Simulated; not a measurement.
# LaTeCl: one candidate of a structure search, part 2 of 3

Where does this trial cell of LaTeCl go when cell and atoms are let free?

DFT PBE, scalar-relativistic, plane waves, PAW.

## (3) Relaxation on the finer mesh

Contents of input.yaml:

```yaml
crystal:
  lattice:
    - [4.90826402, 0.0, 0.0]
    - [-2.45413201, 4.25068133, 0.0]
    - [0.0, 0.0, 4.76359493]
  atoms:
    - { symbol: La, position: [0.0, 0.0, 0.0] }
    - { symbol: Te, position: [0.33333333, 0.66666667, 0.5] }
    - { symbol: Cl, position: [0.66666667, 0.33333333, 0.5] }
basis:
  ecutwfc: 420
kpoints:
  mp_grid: { grid: [12, 12, 10] }
hamiltonian:
  xc: pbe
scf:
  occupations: { method: gaussian, width: 0.1 }
output:
  forces: true
  stress: true
  eigenvalues: true
  write_density: true
  write_potential: true
  elf: true
  volumetric_format: npy
relax:
  adjacent_minimum: "off"
  f_tol: 0.01
  max_steps: 80
  cell: { stress_tol: 0.05 }
```

Launch:

```
$ dft run input.yaml --threads 1 --pin off --max-ram 2048MiB --backend cpu --events-out ev --progress --plain --runs-dir out
```

The log of the run:

```text
Warning: RAYON_NUM_THREADS=1 ignored (pool sized by the plan → 1); use --threads N
Engine: dft, aarch64-unknown-linux-gnu
Pseudopotentials: kind: paw
Pseudopotential: La, paw, valence charge 11, recommended cutoff 420 eV (normal), La.paw
Pseudopotential: Te, paw, valence charge 16, recommended cutoff 420 eV (normal), Te.paw
Pseudopotential: Cl, paw, valence charge 7, recommended cutoff 420 eV (normal), Cl.paw
Functional definition: PBE
  parameter kappa = 0.804
  parameter beta = 0.06672455060314922
  exchange = pbe_x(kappa = kappa, mu = beta*pi^2/3)
  correlation = pbe_c(beta = beta)
Crystal: 3 atoms, lattice volume = 99.385 Å³
Basis set: ecut = 420 eV, 1953 PW (Γ), exchange–correlation on 72×72×64 points (8 copies of the dense FFT grid, shifted against one another)
Bands: 21, of which v1, the nominal top of the filled ones, is band 17 counted from 1 (16 counted from 0)
Symmetry: 12 space group operations
Space group: P-6m2 (ITA 187), of the structure as read, at distance tolerance 4.6e-5 Å
k-points: 114 of 1440 (time reversal used)
Non-local potential: La, projectors of the file, l = 0: 3, l = 1: 2, l = 2: 2, l = 3: 3
Non-local potential: Te, projectors of the file, l = 0: 2, l = 1: 2, l = 2: 2, l = 3: 2
Non-local potential: Cl, projectors of the file, l = 0: 2, l = 1: 2, l = 2: 2
PAW form: soft (Blöchl's): semilocal exchange-correlation on the pseudo side does not see the compensation charge
PAW one-centre angular grid: La, 590 points (default); XC on 64 Gauss nodes
PAW one-centre angular grid: Te, 590 points (default); XC on 64 Gauss nodes
PAW one-centre angular grid: Cl, 110 points (default); XC on 64 Gauss nodes
Initial density: superposition of atomic densities (neutral atoms: chi_scale 0, normalization atom), corrected by the library's trained network
Initial wavefunctions: pseudopotential atomic-orbital guess
Functional: x = pbe(κ = 0.804, μ = 0.2195149727645171), c = pbe(β = 0.06672455060314922)
SCF iter   1: F=—  HF=-14311.453769 eV  |F-HF|=—  |Δ(HF+E_count)|=         —  Δρ=4.70e-3  dr2=2.13e-2  ethr=1.77e-3  ⟨swp⟩=4.6  Hψ=9639  notcnv=0
preconditioner: auto → Kerker (q_TF=auto, 2.282 Å⁻¹)  [metal: Δε(μ)=0.015 eV  Ē_g=5.061 eV  σ=0.100 eV  W_gap=0.09  n_scr=20 (ndim 8)  ℏωp=13.9 eV  f_vac=0.000  D(μ)=2.63/eV (n_scr^D=20)]
SCF iter   2: F=—  HF=-14311.452347 eV  |F-HF|=—  |Δ(HF+E_count)|=   1.42e-3  Δρ=2.79e-3  dr2=4.95e-3  ethr=6.28e-5  ⟨swp⟩=2.0  Hψ=4624  notcnv=0
SCF iter   3: F=—  HF=-14311.453320 eV  |F-HF|=—  |Δ(HF+E_count)|=   9.73e-4  Δρ=1.45e-3  dr2=1.80e-3  ethr=1.46e-5  ⟨swp⟩=2.1  Hψ=3166  notcnv=0
SCF iter   4: F=—  HF=-14311.453854 eV  |F-HF|=—  |Δ(HF+E_count)|=   5.34e-4  Δρ=2.42e-4  dr2=1.03e-4  ethr=5.30e-6  ⟨swp⟩=2.7  Hψ=3715  notcnv=0
SCF iter   5: F=—  HF=-14311.453869 eV  |F-HF|=—  |Δ(HF+E_count)|=   1.46e-5  Δρ=1.09e-4  dr2=1.96e-5  ethr=3.02e-7  ⟨swp⟩=2.8  Hψ=3813  notcnv=0
SCF iter   6: F=—  HF=-14311.453886 eV  |F-HF|=—  |Δ(HF+E_count)|=   1.78e-5  Δρ=3.71e-5  dr2=2.74e-6  ethr=5.78e-8  ⟨swp⟩=2.5  Hψ=3566  notcnv=0
SCF iter   7: F=—  HF=-14311.453887 eV  |F-HF|=—  |Δ(HF+E_count)|=   9.28e-7  Δρ=1.49e-5  dr2=4.36e-7  ethr=8.06e-9  ⟨swp⟩=2.9  Hψ=4188  notcnv=0
SCF iter   8: F=-14311.453888 eV  HF=-14311.453888 eV  |F-HF|=1.35e-8  |Δ(HF+E_count)|=   2.08e-7  Δρ=4.10e-6  dr2=3.14e-8  ethr=2.94e-10  ⟨swp⟩=12.9  Hψ=19572  notcnv=0
SCF 1 converged in 8 iterations: F = -14311.453888 eV  dr2 = 3.14e-8
relax step   1: F+E_penalty+E_count = -14311.45388759 eV  Δ(F+E_penalty+E_count) = +0.000e0 eV  max|allowed force component| = 7.416e-17 eV/Å  Δτ_max = 0.0000 Å  P = -1.068 GPa  Ω = 99.385 Å³  (8 SCF iters, dr2 threshold 1.00e-7 eV, accepted)
Crystal: 3 atoms, lattice volume = 98.051 Å³
Basis set: ecut = 420 eV, 1941 PW (Γ), exchange–correlation on 72×72×64 points (8 copies of the dense FFT grid, shifted against one another)
Initial density: handed on by an earlier stage of this run
Initial wavefunctions: those handed on with the density
iter 1 solved again at ethr=2.09e-4 eV; its pass at ethr=3.10e-3 eV (dr2=7.12e-2 eV) is discarded
SCF iter   1: F=—  HF=-14312.018508 eV  |F-HF|=—  |Δ(HF+E_count)|=         —  Δρ=5.08e-3  dr2=7.06e-2  ethr=2.09e-4  ⟨swp⟩=1.1  Hψ=18930  notcnv=0
preconditioner: auto → Kerker (q_TF=auto, 2.287 Å⁻¹)  [metal: Δε(μ)=0.017 eV  Ē_g=5.124 eV  σ=0.100 eV  W_gap=0.09  n_scr=20 (ndim 8)  ℏωp=14.0 eV  f_vac=0.000  D(μ)=1.25/eV (n_scr^D=8)]
SCF iter   2: F=—  HF=-14312.008252 eV  |F-HF|=—  |Δ(HF+E_count)|=   1.03e-2  Δρ=2.27e-3  dr2=1.00e-2  ethr=2.08e-4  ⟨swp⟩=3.4  Hψ=3621  notcnv=0
SCF iter   3: F=—  HF=-14312.006877 eV  |F-HF|=—  |Δ(HF+E_count)|=   1.38e-3  Δρ=1.32e-3  dr2=5.55e-3  ethr=2.95e-5  ⟨swp⟩=2.4  Hψ=3150  notcnv=0
SCF iter   4: F=—  HF=-14312.005709 eV  |F-HF|=—  |Δ(HF+E_count)|=   1.17e-3  Δρ=3.64e-4  dr2=3.30e-4  ethr=1.63e-5  ⟨swp⟩=2.7  Hψ=3886  notcnv=0
SCF iter   5: F=—  HF=-14312.005769 eV  |F-HF|=—  |Δ(HF+E_count)|=   5.95e-5  Δρ=1.65e-4  dr2=4.15e-5  ethr=9.71e-7  ⟨swp⟩=2.1  Hψ=3315  notcnv=0
SCF iter   6: F=—  HF=-14312.005805 eV  |F-HF|=—  |Δ(HF+E_count)|=   3.66e-5  Δρ=6.31e-5  dr2=6.42e-6  ethr=1.22e-7  ⟨swp⟩=2.1  Hψ=3951  notcnv=0
SCF iter   7: F=—  HF=-14312.005807 eV  |F-HF|=—  |Δ(HF+E_count)|=   1.67e-6  Δρ=1.83e-5  dr2=7.00e-7  ethr=1.89e-8  ⟨swp⟩=2.3  Hψ=4315  notcnv=0
SCF iter   8: F=-14312.005807 eV  HF=-14312.005807 eV  |F-HF|=2.15e-8  |Δ(HF+E_count)|=   1.70e-7  Δρ=8.07e-6  dr2=1.01e-7  ethr=8.82e-10  ⟨swp⟩=13.9  Hψ=23302  notcnv=0
the search or the solves at the SCF's close seem to have found levels that the self-consistency loop had missed (the run counts 2). By its estimate they hold under 1e-12 electrons; where the run keeps them, the occupations were computed again with them
SCF 2 converged in 8 iterations: F = -14312.005807 eV  dr2 = 1.01e-7
  Residual-converged pass: ⟨swp⟩=1.2  Hψ=2881  notcnv=0  max |occ|·‖R‖ = 7.0e-9 eV (tolerance 1.0e-8 eV)  dr2=1.01e-7  dr2_onsite=1.20e-8  max |Δocc| = 5.8e-10
relax step   2: F+E_penalty+E_count = -14312.00580724 eV  Δ(F+E_penalty+E_count) = -5.519e-1 eV  max|allowed force component| = 1.993e-16 eV/Å  Δτ_max = 0.0000 Å  P = -1.543 GPa  Ω = 98.051 Å³  energy of the carried Pulay correction = +5.580e-5 eV  (8 SCF iters, dr2 threshold 3.00e-7 eV, accepted)
Crystal: 3 atoms, lattice volume = 95.344 Å³
Basis set: ecut = 420 eV, 1905 PW (Γ), exchange–correlation on 72×72×64 points (8 copies of the dense FFT grid, shifted against one another)
iter 1 solved again at ethr=3.52e-5 eV; its pass at ethr=3.10e-3 eV (dr2=1.20e-2 eV) is discarded
SCF iter   1: F=—  HF=-14312.452674 eV  |F-HF|=—  |Δ(HF+E_count)|=         —  Δρ=2.80e-3  dr2=1.18e-2  ethr=3.52e-5  ⟨swp⟩=2.1  Hψ=21290  notcnv=0
preconditioner: auto → Kerker (q_TF=auto, 2.298 Å⁻¹)  [metal: Δε(μ)=0.011 eV  Ē_g=5.072 eV  σ=0.100 eV  W_gap=0.06  n_scr=20 (ndim 8)  ℏωp=14.2 eV  f_vac=0.000  D(μ)=1.18/eV (n_scr^D=8)]
SCF iter   2: F=—  HF=-14312.450513 eV  |F-HF|=—  |Δ(HF+E_count)|=   2.16e-3  Δρ=1.30e-3  dr2=3.36e-3  ethr=3.47e-5  ⟨swp⟩=3.0  Hψ=3353  notcnv=0
SCF iter   3: F=—  HF=-14312.449943 eV  |F-HF|=—  |Δ(HF+E_count)|=   5.70e-4  Δρ=6.69e-4  dr2=1.06e-3  ethr=9.89e-6  ⟨swp⟩=2.2  Hψ=3092  notcnv=0
SCF iter   4: F=—  HF=-14312.449686 eV  |F-HF|=—  |Δ(HF+E_count)|=   2.57e-4  Δρ=2.05e-4  dr2=1.20e-4  ethr=3.11e-6  ⟨swp⟩=2.5  Hψ=3585  notcnv=0
SCF iter   5: F=—  HF=-14312.449681 eV  |F-HF|=—  |Δ(HF+E_count)|=   5.03e-6  Δρ=1.06e-4  dr2=2.15e-5  ethr=3.54e-7  ⟨swp⟩=2.1  Hψ=3524  notcnv=0
SCF iter   6: F=—  HF=-14312.449689 eV  |F-HF|=—  |Δ(HF+E_count)|=   8.69e-6  Δρ=3.98e-5  dr2=2.30e-6  ethr=6.32e-8  ⟨swp⟩=2.2  Hψ=3738  notcnv=0
SCF iter   7: F=-14312.449691 eV  HF=-14312.449691 eV  |F-HF|=8.14e-8  |Δ(HF+E_count)|=   1.14e-6  Δρ=9.46e-6  dr2=1.01e-7  ethr=8.82e-10  ⟨swp⟩=12.6  Hψ=25105  notcnv=0
the search or the solves at the SCF's close seem to have found levels that the self-consistency loop had missed (the run counts 1). By its estimate they hold under 1e-12 electrons; where the run keeps them, the occupations were computed again with them
SCF 3 converged in 7 iterations: F = -14312.449691 eV  dr2 = 1.01e-7
relax step   3: F+E_penalty+E_count = -14312.44969062 eV  Δ(F+E_penalty+E_count) = -4.439e-1 eV  max|allowed force component| = 2.513e-16 eV/Å  Δτ_max = 0.0000 Å  P = -1.475 GPa  Ω = 95.344 Å³  energy of the carried Pulay correction = +2.034e-4 eV  (7 SCF iters, dr2 threshold 3.00e-7 eV, accepted)
[... from here on, the SCF cycles and remarks between the steps are left out ...]
relax step   4: F+E_penalty+E_count = -14312.77717484 eV  Δ(F+E_penalty+E_count) = -3.275e-1 eV  max|allowed force component| = 9.329e-17 eV/Å  Δτ_max = 0.0000 Å  P = -1.040 GPa  Ω = 92.025 Å³  energy of the carried Pulay correction = +3.979e-4 eV  (7 SCF iters, dr2 threshold 3.00e-7 eV, accepted)
relax step   5: F+E_penalty+E_count = -14312.95420291 eV  Δ(F+E_penalty+E_count) = -1.770e-1 eV  max|allowed force component| = 9.714e-17 eV/Å  Δτ_max = 0.0000 Å  P = -0.231 GPa  Ω = 88.308 Å³  energy of the carried Pulay correction = +6.289e-4 eV  (7 SCF iters, dr2 threshold 3.00e-7 eV, accepted)
relax step   6: F+E_penalty+E_count = -14313.00158557 eV  Δ(F+E_penalty+E_count) = -4.738e-2 eV  max|allowed force component| = 2.344e-16 eV/Å  Δτ_max = 0.0000 Å  P = +0.227 GPa  Ω = 86.087 Å³  energy of the carried Pulay correction = +7.701e-4 eV  (7 SCF iters, dr2 threshold 3.00e-7 eV, accepted)
relax step   7: F+E_penalty+E_count = -14313.03665790 eV  Δ(F+E_penalty+E_count) = -3.507e-2 eV  max|allowed force component| = 1.843e-16 eV/Å  Δτ_max = 0.0000 Å  P = +0.153 GPa  Ω = 85.140 Å³  energy of the carried Pulay correction = +8.247e-4 eV  (7 SCF iters, dr2 threshold 3.00e-7 eV, accepted)
relax step   8: F+E_penalty+E_count = -14313.05039951 eV  Δ(F+E_penalty+E_count) = -1.374e-2 eV  max|allowed force component| = 9.406e-17 eV/Å  Δτ_max = 0.0000 Å  P = +0.747 GPa  Ω = 82.976 Å³  energy of the carried Pulay correction = +9.568e-4 eV  (7 SCF iters, dr2 threshold 3.00e-7 eV, accepted)
relax step   9: F+E_penalty+E_count = -14313.05627929 eV  Δ(F+E_penalty+E_count) = -5.880e-3 eV  max|allowed force component| = 1.018e-16 eV/Å  Δτ_max = 0.0000 Å  P = -0.445 GPa  Ω = 85.178 Å³  energy of the carried Pulay correction = +8.052e-4 eV  (8 SCF iters, dr2 threshold 3.00e-7 eV, accepted)
relax step  10: F+E_penalty+E_count = -14313.05761944 eV  Δ(F+E_penalty+E_count) = -1.340e-3 eV  max|allowed force component| = 8.095e-17 eV/Å  Δτ_max = 0.0000 Å  P = -0.002 GPa  Ω = 84.367 Å³  energy of the carried Pulay correction = +8.632e-4 eV  (6 SCF iters, dr2 threshold 3.00e-7 eV, accepted)
relax step  11: F+E_penalty+E_count = -14313.05771617 eV  Δ(F+E_penalty+E_count) = -9.673e-5 eV  max|allowed force component| = 8.943e-17 eV/Å  Δτ_max = 0.0000 Å  P = -0.001 GPa  Ω = 84.337 Å³  energy of the carried Pulay correction = +8.645e-4 eV  (6 SCF iters, dr2 threshold 2.07e-8 eV, accepted)
relax step  12: F+E_penalty+E_count = -14313.05842624 eV  Δ(F+E_penalty+E_count) = -7.101e-4 eV  max|allowed force component| = 8.866e-17 eV/Å  Δτ_max = 0.0000 Å  P = +0.021 GPa  Ω = 84.337 Å³  stress off target by 5.33e-2 GPa  SCF on the basis re-selected at this cell (its energy is not comparable with the rows above)  (6 SCF iters)
relax step  13: F+E_penalty+E_count = -14313.05847777 eV  Δ(F+E_penalty+E_count) = -5.153e-5 eV  max|allowed force component| = 4.703e-17 eV/Å  Δτ_max = 0.0000 Å  P = +0.004 GPa  Ω = 84.341 Å³  energy of the carried Pulay correction = -1.107e-7 eV  (7 SCF iters, dr2 threshold 7.11e-9 eV, accepted)
iter 1 solved again at ethr=1.40e-7 eV; its pass at ethr=3.10e-3 eV (dr2=4.78e-5 eV) is discarded
SCF iter   1: F=—  HF=-14313.058490 eV  |F-HF|=—  |Δ(HF+E_count)|=         —  Δρ=1.73e-6  dr2=1.65e-9  ethr=1.40e-7  ⟨swp⟩=4.4  Hψ=18792  notcnv=0
eigensolver tolerance schedule: the retry pair's looser diagonalisation over-reported the residual by 28909.20 of it (diagonalisation noise at an unbounded share of the residual, at the tolerance the schedule requests for it); recorded, not acted on — ethr = c·dr2/N_el stays at c = 1.0e-1
preconditioner: auto → Kerker (q_TF=auto, 2.345 Å⁻¹)  [metal: Δε(μ)=0.011 eV  Ē_g=9.860 eV  σ=0.100 eV  W_gap=0.06  n_scr=20 (ndim 8)  ℏωp=19.0 eV  f_vac=0.000  D(μ)=1.06/eV (n_scr^D=6)]
SCF iter   2: F=—  HF=-14313.058478 eV  |F-HF|=—  |Δ(HF+E_count)|=   1.18e-5  Δρ=9.64e-7  dr2=4.42e-10  ethr=4.86e-12  ⟨swp⟩=3.7  Hψ=7001  notcnv=0
SCF iter   3: F=—  HF=-14313.058478 eV  |F-HF|=—  |Δ(HF+E_count)|=  3.47e-10  Δρ=6.12e-7  dr2=2.21e-10  ethr=1.30e-12  ⟨swp⟩=1.2  Hψ=2422  notcnv=0
SCF iter   4: F=-14313.058478 eV  HF=-14313.058478 eV  |F-HF|=7.28e-12  |Δ(HF+E_count)|=  2.26e-10  Δρ=1.32e-7  dr2=1.94e-11  ethr=1.00e-12  ⟨swp⟩=5.3  Hψ=13639  notcnv=0
SCF 14 converged in 4 iterations: F = -14313.058478 eV  dr2 = 1.94e-11
relax step  14: F+E_penalty+E_count = -14313.05847795 eV  Δ(F+E_penalty+E_count) = -1.726e-7 eV  max|allowed force component| = 9.946e-17 eV/Å  Δτ_max = 0.0000 Å  P = +0.004 GPa  Ω = 84.341 Å³  stress off target by 9.54e-3 GPa  SCF on the basis re-selected at this cell (its energy is not comparable with the rows above)  (4 SCF iters)
basis re-selected at this cell: Δ(F+E_penalty+E_count) = -1.726e-7 eV, ΔP = -0.000 GPa vs the last step (what re-selecting the basis moved, of the pressure what is left beyond the Pulay correction that the steps carried, after the strain that the cell walked since its last selection, with what the two solves' SCF thresholds leave and, on support functions, any second-order correction that the steps lacked; it is no measure of the basis error at this ecutwfc). This SCF's stress stands 9.54e-3 GPa from its target on what of the cell is left free (relax.cell.stress_tol is 5.00e-2 GPa) and its largest allowed force component is 9.95e-17 eV/Å (relax.f_tol is 1.00e-2 eV/Å): within both
SCF converged after 4 iterations
Free energy (F): -14313.058478 eV
Harris-Foulkes:  -14313.058478 eV  (|F-HF|=7.28e-12)
Internal energy: -14313.053157 eV  (E = F + TS)
E sigma→0 (E₀):  -14313.055817 eV
Entropy (-TS):   -0.005321 eV (-1.774 meV/atom)
Fermi energy:    10.258106 eV
--- Per-component energies (eV) ---
  E_band       = -276.893380
  E_kinetic    = 533.123156
  E_local      = -1763.584583  (includes V_loc(G=0)·N_el)
  E_nonlocal   = -185.159497
  E_hartree    = 976.913159
  E_xc         = -370.882187
  E_vxc        = -373.976737  (∫ρ·V_xc dr)
  E_paw        = -10738.620437  (= ΣΔE_a)
  E_vpaw       = -441.122003  (= ΣTr[D̂ρ^β])
  E_aug_tail   = -0.000095  (compensation charges beyond the density's cutoff)
  E_ewald      = -2764.842673
  E_smearing   = -0.005321  (= −TS)
  E_closure    = 0.000000  (closes the sum)
  Σ components = -14313.058478   (vs F -14313.058478, Δ=0.00e0)
--- Forces (eV/Å), atoms counted from 1 ---
  atom   1  La     0.00000000     0.00000000     0.00000000
  atom   2  Te     0.00000000    -0.00000000     0.00000000
  atom   3  Cl    -0.00000000     0.00000000     0.00000000
  max |Σ_I F_I| component: 1.46e-16 eV/Å
--- Stress (GPa, compression-positive) ---
        0.001155       0.000000       0.000000
        0.000000       0.001155       0.000000
        0.000000       0.000000       0.009537
  P = ⅓ Tr σ = 0.0039 GPa (0.039 kbar)
--- Band table (eV; the first three rows and the last of 114) ---
  k-point 0: bands = ["-26.5219", "-26.4823", "-26.4823", "-26.4011", "-26.4011", "-23.1551", "-6.8387", "-6.8387", "-5.9960", "-5.5515", "-1.0132", "5.0181", "5.0181", "7.6733", "8.4819", "8.4819", "9.3690", "11.4355", "11.4355", "11.4875", "11.6583"]
  k-point 1: bands = ["-26.5190", "-26.4831", "-26.4831", "-26.4011", "-26.4011", "-23.1385", "-6.8189", "-6.8189", "-6.1962", "-5.4805", "-0.9143", "5.0865", "5.0865", "7.3299", "8.4364", "8.4364", "9.7134", "10.8275", "11.4457", "11.4457", "11.6622"]
  k-point 2: bands = ["-26.5115", "-26.4851", "-26.4851", "-26.4009", "-26.4009", "-23.0943", "-6.7663", "-6.7663", "-6.6359", "-5.3524", "-0.6349", "5.2745", "5.2745", "6.5324", "8.3014", "8.3014", "9.2203", "10.8226", "11.4903", "11.4903", "11.6709"]
  k-point 113: bands = ["-26.4916", "-26.4905", "-26.4903", "-26.4004", "-26.4004", "-22.9735", "-7.5181", "-6.6562", "-6.6478", "-5.0980", "-0.2054", "5.4723", "5.5401", "5.9216", "6.6989", "7.7208", "10.6994", "11.3901", "11.4969", "11.5252", "11.6083"]
--- Relaxed structure (12 steps of the walk, 12 accepted, 2 SCFs on fresh bases) ---
  F+E_penalty+E_count = -14313.05847795 eV   max|allowed force component| = 9.946e-17 eV/Å   (the final SCF, on the basis selected at the relaxed cell)
  cell:  # Å, volume = 84.3412 Å³
    - [5.348540398530665, -3.537339370450821e-33, 0.0]
    - [-2.6742701992653326, 4.631971858294901, 0.0]
    - [0.0, 0.0, 3.4043854319054603]
  atoms:
    - { symbol: La, position: [-4.293793433466636e-34, -9.590348932873332e-34, 0.0] }
    - { symbol: Te, position: [0.3333333333333334, 0.6666666666666669, 0.5000000000000001] }
    - { symbol: Cl, position: [0.6666666666666669, 0.3333333333333334, 0.5000000000000001] }
```

Run time: 6.8 min. Hardware: 1 thread of Arm Neoverse V2, shared host; peak memory 0.51 GiB.

The steps of the relaxation:

```
step  E - E(step 1) (eV/cell)  largest force component (eV/Å)  pressure (GPa)  volume (Å³)
   1                   0.0000                          0.0000           -1.07        99.39
   2                  -0.5519                          0.0000           -1.54        98.05
   3                  -0.9958                          0.0000           -1.48        95.34
   4                  -1.3233                          0.0000           -1.04        92.02
   5                  -1.5003                          0.0000           -0.23        88.31
   6                  -1.5477                          0.0000            0.23        86.09
   7                  -1.5828                          0.0000            0.15        85.14
   8                  -1.5965                          0.0000            0.75        82.98
   9                  -1.6024                          0.0000           -0.45        85.18
  10                  -1.6037                          0.0000            0.00        84.37
  11                  -1.6038                          0.0000            0.00        84.34
  12                  -1.6045                          0.0000            0.02        84.34
  13                  -1.6046                          0.0000            0.00        84.34
  14                  -1.6046                          0.0000            0.00        84.34
```

Step 1 is the start. Steps 12, 14 each repeat the geometry before them on a plane-wave basis chosen anew, so the energy can jump there without any move.

|  | before | after | change |
| --- | --- | --- | --- |
| a (Å) | 4.908 | 5.349 | +9.0 % |
| b (Å) | 4.908 | 5.349 | +9.0 % |
| c (Å) | 4.764 | 3.404 | -28.5 % |
| volume (Å³/atom) | 33.13 | 28.11 | -15.1 % |
| shortest distance (Å) | 2.834 | 3.088 | +9.0 % |
| space group (0.01 Å) | P-6m2 | P-6m2 | same |

Forces and stress were held to the start's 12 operations: a distortion of lower symmetry was not tested.

Density in a lattice plane of the grid's cell (edges 5.35 and 5.35 Å, at 0.500 of the third edge), which holds Te and Cl.

Ten even steps from '0' (0.05 e/Å³) to '9' (16.46 e/Å³):
```
000000000000000000000000
000000000000000000000000
000000000000000000000000
000000001221000000000000
000000124542000000000000
000001369852000000000000
000002589741000000000000
000002576310000000000000
000001232000000000000000
000000000000000000000000
000000000000000001100000
000000000000000000000000
000000000000000000000000
000000000000000000100000
000000000000000000000000
000000000000000000000000
000000000000000000000000
000000000000000000000000
000000000000000000000000
000000000000000000000000
```
Columns run along the first of these edges and rows up along the second, over one cell in 24 and 20 even steps from the bottom left corner. Atoms in the plane (fractional): Te at (0.33, 0.67), Cl at (0.67, 0.33).

ELF in the same plane.

Ten even steps from ' ' (0.01) to '@' (0.87):
```
--::::::::--==++++============++====--::::::::--
::::::--==**######**++++++**######**==::::::::::
..::--++##%%%%##**++++++++**%%%%%%**==::........
..::++##%%%%**++==----==++**%%@@%%++--..........
..--**%%%%**==::      ::==**%%%%**--....      ..
::==####**==::        ::++**##**--..............
..==****++--    ::  ..==++**++--....::------....
..--++++==::      ..--++++==::..::==**####++--..
..--++++==--::..::==++++==::..--**%%@@@@%%##==..
..--++**++++==++++**++--::::++%%@@@@@@@@@@%%++::
..--**####****####++--..::**%%@@@@@@@@@@@@%%++::
..==##%%%%%%%%##**--..--**%%@@%%##**%%@@@@%%==..
..==##%%%%%%##++::..::**%%@@%%++--==##@@@@##==..
::==++******==::..::++%%@@@@##====##@@@@@@**::..
..::--==----......==##@@@@@@%%##%%@@@@@@##==....
..::::::::......::++%%@@@@@@@@@@@@@@@@##==::....
..::::::....  ..::++##%%@@@@@@@@@@%%**==..    ..
::::::::....  ....--==++********++==::..    ....
----::::............::::::::::::............::::
----::::......::::..............::::......::::--
```
Columns run along the first of these edges and rows up along the second, over one cell in 24 and 20 even steps from the bottom left corner. Atoms in the plane (fractional): Te at (0.33, 0.67), Cl at (0.67, 0.33).

Both are smooth fields of the valence electrons: close to the nuclei they are not physical.

Maxima of ELF outside the ion cores: 0.88 in the shell around Cl, 0.8 Å from Cl; 0.80 beside Te, off the lines to its neighbours, 1.4 Å from Te.

[end of part 2 of 3]
